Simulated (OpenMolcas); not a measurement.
# Os³⁺ among point charges: CASSCF and CASPT2 levels and susceptibility, part 2 of 2

Aim: the splitting of the states of Os³⁺ in the field of 3 point charges, its lowest levels with spin-orbit coupling and its magnetic susceptibility.

OpenMolcas 26.06; ANO-RCC-VTZP, DKH2, active space 5 electrons in 5 orbitals (5d), orbitals: per spin and parity. Surroundings: 3 point charges of -1.5 e arranged as a planar triangle (D3h), 2.16 Å from the ion.

**7. CASPT2: IPEA 0.25, imaginary shift 0.1 (closed shells correlated: 4f 5s 5p)**

Input file a.inp:

```
>>> COPY JOB001 $Project.JobIph
&CASPT2
Multistate=1 1
Frozen=23
IPEA=0.25
Imaginary=0.1
MaxIter=60
WThr=0.0 0.3 0.05
PrWF=0.5
NoMix
>>> COPY JOB002 $Project.JobIph
&CASPT2
Multistate=24 1 2 3 4 5 6 7 8 9 10 11 12 13 14 15 16 17 18 19 20 21 22
23 24
NoMult
Frozen=23
IPEA=0.25
Imaginary=0.1
MaxIter=60
WThr=0.0 0.3 0.05
PrWF=0.5
NoMix
>>> COPY JOB003 $Project.JobIph
&CASPT2
Multistate=75 1 2 3 4 5 6 7 8 9 10 11 12 13 14 15 16 17 18 19 20 21 22
23 24 25 26 27 28 29 30 31 32 33 34 35 36 37 38 39 40 41 42 43 44 45 46
47 48 49 50 51 52 53 54 55 56 57 58 59 60 61 62 63 64 65 66 67 68 69 70
71 72 73 74 75
NoMult
Frozen=23
IPEA=0.25
Imaginary=0.1
MaxIter=60
WThr=0.0 0.3 0.05
PrWF=0.5
NoMix
```

Started as:

```console
> OMP_NUM_THREADS=1 MOLCAS_MEM=1689 MOLCAS_PROJECT=a pymolcas a.inp > a.log
```

What it wrote:

```text
Orbital specifications:
      -----------------------

      Symmetry species                           1
                                                 a
      Frozen orbitals                           23
      Inactive orbitals                         11
      Active orbitals                            5
      Secondary orbitals                        65
      Deleted orbitals                           0
      Number of basis functions                104
Type of calculation                        SS-CASPT2
      Fock operator                              state-specific
      IPEA shift                                 0.25
      Real shift                                 0.00
      Imaginary shift                            0.10
      The input orbitals will be transformed to quasi-canonical
Reference energy:      -17239.1701784380
      E2 (Non-variational):      -1.1256096979
      Shift correction:          -0.0001421301
      E2 (Variational):          -1.1257518281
      Total energy:          -17240.2959302661
      Residual norm:              0.0000005699
      Reference weight:           0.91156
      Contributions to the CASPT2 correlation energy
      Active & Virtual Only:         -0.0507772744
      One Inactive Excited:          -0.2534944561
      Two Inactive Excited:          -0.8213379674
::    CASPT2 Root  1     Total energy: -17240.29593027
Orbital specifications:
      -----------------------

      Symmetry species                           1
                                                 a
      Frozen orbitals                           23
      Inactive orbitals                         11
      Active orbitals                            5
      Secondary orbitals                        65
      Deleted orbitals                           0
      Number of basis functions                104
Type of calculation                        SS-CASPT2
      Fock operator                              state-specific
      IPEA shift                                 0.25
      Real shift                                 0.00
      Imaginary shift                            0.10
      The input orbitals will be transformed to quasi-canonical
Reference energy:      -17239.0716709323
      E2 (Non-variational):      -1.1407696809
      Shift correction:          -0.0001750841
      E2 (Variational):          -1.1409447650
      Total energy:          -17240.2126156973
      Residual norm:              0.0000002398
      Reference weight:           0.90718
      Contributions to the CASPT2 correlation energy
      Active & Virtual Only:         -0.0645192772
      One Inactive Excited:          -0.2524008123
      Two Inactive Excited:          -0.8238495915
Reference energy:      -17239.0713758409
      E2 (Non-variational):      -1.1409436822
      Shift correction:          -0.0001793908
      E2 (Variational):          -1.1411230730
      Total energy:          -17240.2124989140
      Residual norm:              0.0000002407
      Reference weight:           0.90697
      Contributions to the CASPT2 correlation energy
      Active & Virtual Only:         -0.0646993834
      One Inactive Excited:          -0.2523891186
      Two Inactive Excited:          -0.8238551802
::    CASPT2 Root  1     Total energy: -17240.21261570
::    CASPT2 Root  2     Total energy: -17240.21249891
::    CASPT2 Root  3     Total energy: -17240.21109768
::    CASPT2 Root  4     Total energy: -17240.21089441
::    CASPT2 Root  5     Total energy: -17240.21031087
::    CASPT2 Root  6     Total energy: -17240.21030835
::    CASPT2 Root  7     Total energy: -17240.19975390
::    CASPT2 Root  8     Total energy: -17240.19981187
::    CASPT2 Root  9     Total energy: -17240.19767869
::    CASPT2 Root 10     Total energy: -17240.19768062
::    CASPT2 Root 11     Total energy: -17240.19524712
::    CASPT2 Root 12     Total energy: -17240.18292424
::    CASPT2 Root 13     Total energy: -17240.18290841
::    CASPT2 Root 14     Total energy: -17240.18233772
::    CASPT2 Root 15     Total energy: -17240.18238741
::    CASPT2 Root 16     Total energy: -17240.15832148
::    CASPT2 Root 17     Total energy: -17240.15832124
::    CASPT2 Root 18     Total energy: -17240.13020962
::    CASPT2 Root 19     Total energy: -17240.11327720
::    CASPT2 Root 20     Total energy: -17240.11327466
::    CASPT2 Root 21     Total energy: -17240.11085001
::    CASPT2 Root 22     Total energy: -17240.11063460
::    CASPT2 Root 23     Total energy: -17240.09177422
::    CASPT2 Root 24     Total energy: -17240.09190458
Orbital specifications:
      -----------------------

      Symmetry species                           1
                                                 a
      Frozen orbitals                           23
      Inactive orbitals                         11
      Active orbitals                            5
      Secondary orbitals                        65
      Deleted orbitals                           0
      Number of basis functions                104
Type of calculation                        SS-CASPT2
      Fock operator                              state-specific
      IPEA shift                                 0.25
      Real shift                                 0.00
      Imaginary shift                            0.10
      The input orbitals will be transformed to quasi-canonical
Reference energy:      -17239.0135603245
      E2 (Non-variational):      -1.1438702881
      Shift correction:          -0.0001693580
      E2 (Variational):          -1.1440396461
      Total energy:          -17240.1575999706
      Residual norm:              0.0000001631
      Reference weight:           0.90690
      Contributions to the CASPT2 correlation energy
      Active & Virtual Only:         -0.0663368498
      One Inactive Excited:          -0.2548151836
      Two Inactive Excited:          -0.8227182546
Reference energy:      -17239.0135367295
      E2 (Non-variational):      -1.1438995934
      Shift correction:          -0.0001709575
      E2 (Variational):          -1.1440705509
      Total energy:          -17240.1576072804
      Residual norm:              0.0000001645
      Reference weight:           0.90683
      Contributions to the CASPT2 correlation energy
      Active & Virtual Only:         -0.0663579164
      One Inactive Excited:          -0.2548455415
      Two Inactive Excited:          -0.8226961355
::    CASPT2 Root  1     Total energy: -17240.15759997
::    CASPT2 Root  2     Total energy: -17240.15760728
::    CASPT2 Root  3     Total energy: -17240.15988340
::    CASPT2 Root  4     Total energy: -17240.15887431
::    CASPT2 Root  5     Total energy: -17240.15886955
::    CASPT2 Root  6     Total energy: -17240.15581748
::    CASPT2 Root  7     Total energy: -17240.15569870
::    CASPT2 Root  8     Total energy: -17240.15843089
::    CASPT2 Root  9     Total energy: -17240.15840658
::    CASPT2 Root 10     Total energy: -17240.15217649
::    CASPT2 Root 11     Total energy: -17240.15217581
::    CASPT2 Root 12     Total energy: -17240.15138617
::    CASPT2 Root 13     Total energy: -17240.15142142
::    CASPT2 Root 14     Total energy: -17240.15441175
::    CASPT2 Root 15     Total energy: -17240.15442776
::    CASPT2 Root 16     Total energy: -17240.15527423
::    CASPT2 Root 17     Total energy: -17240.15524152
::    CASPT2 Root 18     Total energy: -17240.14942183
::    CASPT2 Root 19     Total energy: -17240.14946750
::    CASPT2 Root 20     Total energy: -17240.15207938
::    CASPT2 Root 21     Total energy: -17240.14870846
::    CASPT2 Root 22     Total energy: -17240.14688625
::    CASPT2 Root 23     Total energy: -17240.14682845
::    CASPT2 Root 24     Total energy: -17240.13541323
::    CASPT2 Root 25     Total energy: -17240.13543507
::    CASPT2 Root 26     Total energy: -17240.13710585
::    CASPT2 Root 27     Total energy: -17240.13710481
::    CASPT2 Root 28     Total energy: -17240.13333279
::    CASPT2 Root 29     Total energy: -17240.13333796
::    CASPT2 Root 30     Total energy: -17240.13551668
```

This run took 2.4 min in all on 1 thread of Arm Neoverse V2, shared host.

SS-CASPT2: lowest energy less the reference's lowest, -1.1258 hartree; reference weights 0.891 to 0.912.

States without spin-orbit coupling:

| state | degeneracy | E (cm-1) | free-ion L (%) |
| --- | --- | --- | --- |
| 6A1 | 1 | 0 | S (100) |
| 4A2 | 1 | 18285 | G (85) |
| 4A1 | 1 | 18311 | G (85) |
| 4E | 2 | 18641 | G (74) |
| 4E | 2 | 18792 | D (54) |
| 4E | 2 | 21102 | G (100) |
| 4E | 2 | 21564 | G (95) |
| 4A1 | 1 | 22097 | G (80) |
| 4A2 | 1 | 24802 | P (100) |
| 4A1 | 1 | 24805 | D (80) |
| 4E | 2 | 24925 | D (70) |
| 2A1 | 1 | 29859 | I (82) |
| 2E | 2 | 30081 | I (74) |
| 2E | 2 | 30180 | I (88) |
| 4E | 2 | 30202 | P (59) |
| 2A1 | 1 | 30358 | I (76) |
| 2A2 | 1 | 30360 | I (75) |
| 2E | 2 | 30764 | I (77) |
| 2E | 2 | 30874 | G (27) |
| 2A2 | 1 | 31056 | F (87) |
| 2A1 | 1 | 31060 | F (87) |
| 2E | 2 | 31550 | I (94) |
| 2A1 | 1 | 31572 | G (52) |
| doublet | 2 | 31720 | I (100) |

With spin-orbit coupling:

| E (cm-1) | Degeneracy | Label | 2S+1 | g |
| --- | --- | --- | --- | --- |
| 0 | 2 | E1/2 | 6 | 1.94 5.79 5.79 |
| 220 | 2 | E3/2 | 6 | 0.00 0.00 5.83 |
| 530 | 2 | E1/2 | 6 | 0.00 0.00 9.79 |
| 12700 | 2 | E1/2 | 4 | 0.68 3.52 3.52 |
| 14750 | 2 | E3/2 | 4 | 0.00 0.00 1.67 |
| 15260 | 2 | E1/2 | 4 | 2.05 3.20 3.20 |
| 17360 | 2 | E1/2 | 4 | 0.12 0.12 4.58 |
| 17660 | 2 | E3/2 | 4 | 0.00 0.00 2.38 |
| 18560 | 2 | E1/2 | 4 | 0.11 0.11 7.84 |
| 19080 | 2 | E1/2 | 4 | 0.03 0.03 3.73 |
| 19450 | 2 | E1/2 | 4 | 1.14 1.14 1.78 |
| 19940 | 2 | E3/2 | 4 | 0.00 0.00 3.47 |
| 19960 | 2 | E3/2 | 4 | 0.00 0.00 10.80 |
| 20270 | 2 | E1/2 | 4 | 0.03 0.03 5.69 |
| 20670 | 2 | E1/2 | 4 | 0.27 0.27 0.49 |
| 21270 | 2 | E3/2 | 4 | 0.00 0.00 3.82 |
| 21480 | 2 | E1/2 | 4 | 1.24 1.55 1.55 |
| 21540 | 2 | E1/2 | 4 | 0.03 0.03 7.54 |
| 22240 | 2 | E1/2 | 4 | 0.00 0.00 13.67 |
| 22380 | 2 | E1/2 | 4 | 2.38 3.73 3.73 |
| 22450 | 2 | E1/2 | 4 | 0.03 0.03 8.71 |
| 23220 | 2 | E1/2 | 4 | 0.06 0.06 6.63 |
| 23230 | 2 | E3/2 | 4 | 0.00 0.00 5.17 |
| 23680 | 2 | E3/2 | 4 | 0.00 0.00 4.31 |

Powder χT (cm³ K/mol): 2.24 at 2 K, 2.27 at 5 K, 2.33 at 10 K, 2.45 at 20 K, 2.81 at 50 K, 3.28 at 100 K, 3.56 at 150 K, 3.73 at 200 K, 3.83 at 250 K, 3.90 at 300 K.

**8. The methods side by side**

A. CASSCF
B. SS-CASPT2, IPEA 0.25, imaginary shift 0.1 (closed shells correlated: 4f 5s 5p)

| method | ground state | first gap with spin-orbit (cm-1) | χT at 300 K |
| --- | --- | --- | --- |
| A | 6A1 | 139.0 | 4.10 |
| B | 6A1 | 218.9 | 3.90 |

**9. Results**

This closing draws on all 2 parts.

```
                 quantity                                                                           value
                   method  SS-CASPT2, IPEA 0.25, imaginary shift 0.1 (closed shells correlated: 4f 5s 5p)
   spin-free ground state                                                 6A1, 1-fold in its orbital part
             lowest level                                               2-fold E1/2, g = 1.94, 5.79, 5.79
               next level                                                                      218.9 cm⁻¹
              χT at 300 K                                                                  3.90 cm³ K/mol
effective moment at 300 K                                                                         5.59 μB
```

Cost by method:

| method | time of its own steps | time with the reference |
| --- | --- | --- |
| A. CASSCF | 40 s | 40 s |
| B. SS-CASPT2, IPEA 0.25, imaginary shift 0.1, +4f 5s 5p | 2.4 min | 3.1 min |

Times are of one thread on a shared host.

**Reading.** The spin-free ground state (6A1) comes to 100 % from free-ion S terms and keeps the highest spin of the shell. χT at 300 K is 3.90, against 4.39 cm³ K/mol for the spin alone, so spin-orbit coupling lowers it. An active space of the d shell alone favours high spin; real ions in strong fields can be low spin. CASPT2 does not keep the components of a term degenerate, and the means are used. The field of point charges can differ much from that of real complexes. With metal d orbitals alone active, the gaps between spin states are rough; where two lie within a few thousand cm-1, their order is open. Point charges carry no covalency, so the field is a model and not that of real ligands.
